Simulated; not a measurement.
# TiBe2: from a guess to a relaxed structure

The task: take a trial cell of TiBe2 to zero force and stress.

Computed with an electronic-structure code (DFT PBE, scalar-relativistic, plane waves, PAW, unless a step's input says otherwise).

**1. Starting point**

It takes space group Pnnm (No. 58, orthorhombic). The conventional cell has a = 4.188 Å, b = 4.786 Å, c = 2.510 Å, α = 90.00°, β = 90.00°, γ = 90.00°. Ti (site symmetry 2/m) has 6 Be at 1.90 to 1.91 Å in its first shell of neighbours. Be (site symmetry m) is surrounded by 3 Ti at 1.90 to 1.91 Å and 1 Be at 2.17 Å.

Structure file:

```
CELL_PARAMETERS angstrom
4.18818 0.00000 0.00000
0.00000 4.78593 0.00000
0.00000 0.00000 2.51039
ATOMIC_POSITIONS crystal
Ti 0.00000 0.00000 0.00000
Ti 0.50000 0.50000 0.50000
Be 0.20095 0.35724 0.00000
Be 0.79905 0.64276 0.00000
Be 0.29905 0.85724 0.50000
Be 0.70095 0.14276 0.50000
```

Recipe of the guess: species swapped into a database cell of FeSb2 (Pnnm, No. 58), with Ti on the Fe sites and Be on the Sb sites. The dimensions are guesses.

**2. Probe: one point on a coarse mesh**

File input.yaml:

```yaml
crystal:
  lattice:
    - [4.18817653, 0.0, 0.0]
    - [0.0, 4.78593256, 0.0]
    - [0.0, 0.0, 2.51039312]
  atoms:
    - { symbol: Ti, position: [0.0, 0.0, 0.0] }
    - { symbol: Ti, position: [0.5, 0.5, 0.5] }
    - { symbol: Be, position: [0.20094827, 0.357236, 0.0] }
    - { symbol: Be, position: [0.79905173, 0.642764, 0.0] }
    - { symbol: Be, position: [0.29905173, 0.857236, 0.5] }
    - { symbol: Be, position: [0.70094827, 0.142764, 0.5] }
basis:
  ecutwfc: 420
kpoints:
  mp_grid: { grid: [4, 4, 6] }
hamiltonian:
  xc: pbe
scf:
  occupations: { method: gaussian, width: 0.1 }
  lower_state_search: "off"
output:
  forces: true
  stress: true
  eigenvalues: true
```

Started as:

```
$ dft run input.yaml --threads 1 --pin off --max-ram 2560MiB --backend cpu --events-out ev --progress --plain --runs-dir out
```

Standard output (excerpt; [...] marks lines left out):

```text
Warning: RAYON_NUM_THREADS=1 ignored (pool sized by the plan → 1); use --threads N
[...]
Pseudopotentials: kind: paw
Pseudopotential: Ti, paw, valence charge 12, recommended cutoff 420 eV (normal), Ti.paw
Pseudopotential: Be, paw, valence charge 2, recommended cutoff 420 eV (normal), Be.paw
Functional definition: PBE
[...]
Crystal: 6 atoms, lattice volume = 50.319 Å³
Basis set: ecut = 420 eV, 983 PW (Γ), exchange–correlation on 60×64×36 points (8 copies of the dense FFT grid, shifted against one another)
Bands: 22, of which v1, the nominal top of the filled ones, is band 16 counted from 1 (15 counted from 0)
Symmetry: 8 space group operations
Space group: Pnnm (ITA 58), of the structure as read, at distance tolerance 3.7e-5 Å
[...]
Free energy (F): -5353.159160 eV
[...]
E sigma→0 (E₀):  -5353.151138 eV
Entropy (-TS):   -0.016044 eV (-2.674 meV/atom)
Fermi energy:    14.224337 eV
[...]
--- Forces (eV/Å), atoms counted from 1 ---
  atom   1  Ti     0.00000000     0.00000000     0.00000000
  atom   2  Ti     0.00000000     0.00000000     0.00000000
  atom   3  Be    -4.93248690     0.57168146     0.00000000
  atom   4  Be     4.93248690    -0.57168146     0.00000000
  atom   5  Be     4.93248690     0.57168146     0.00000000
  atom   6  Be    -4.93248690    -0.57168146     0.00000000
[...]
--- Stress (GPa, compression-positive) ---
      104.846369       0.000000       0.000000
        0.000000      91.776485       0.000000
        0.000000       0.000000     104.847320
  P = ⅓ Tr σ = 100.4901 GPa (1004.901 kbar)
--- Band table (eV; the first three rows and the last of 36) ---
[... band rows left out ...]
[...]
```

It took 4.8 s on 1 thread of Arm Neoverse N1, shared host; peak memory 0.32 GiB.

The probe gives pressure 100.5 GPa, largest force 4.97 eV/Å, gap on this mesh none (metal). A guess like this is first relaxed loosely on the coarse mesh.

(Continued in part 2 of 3.)
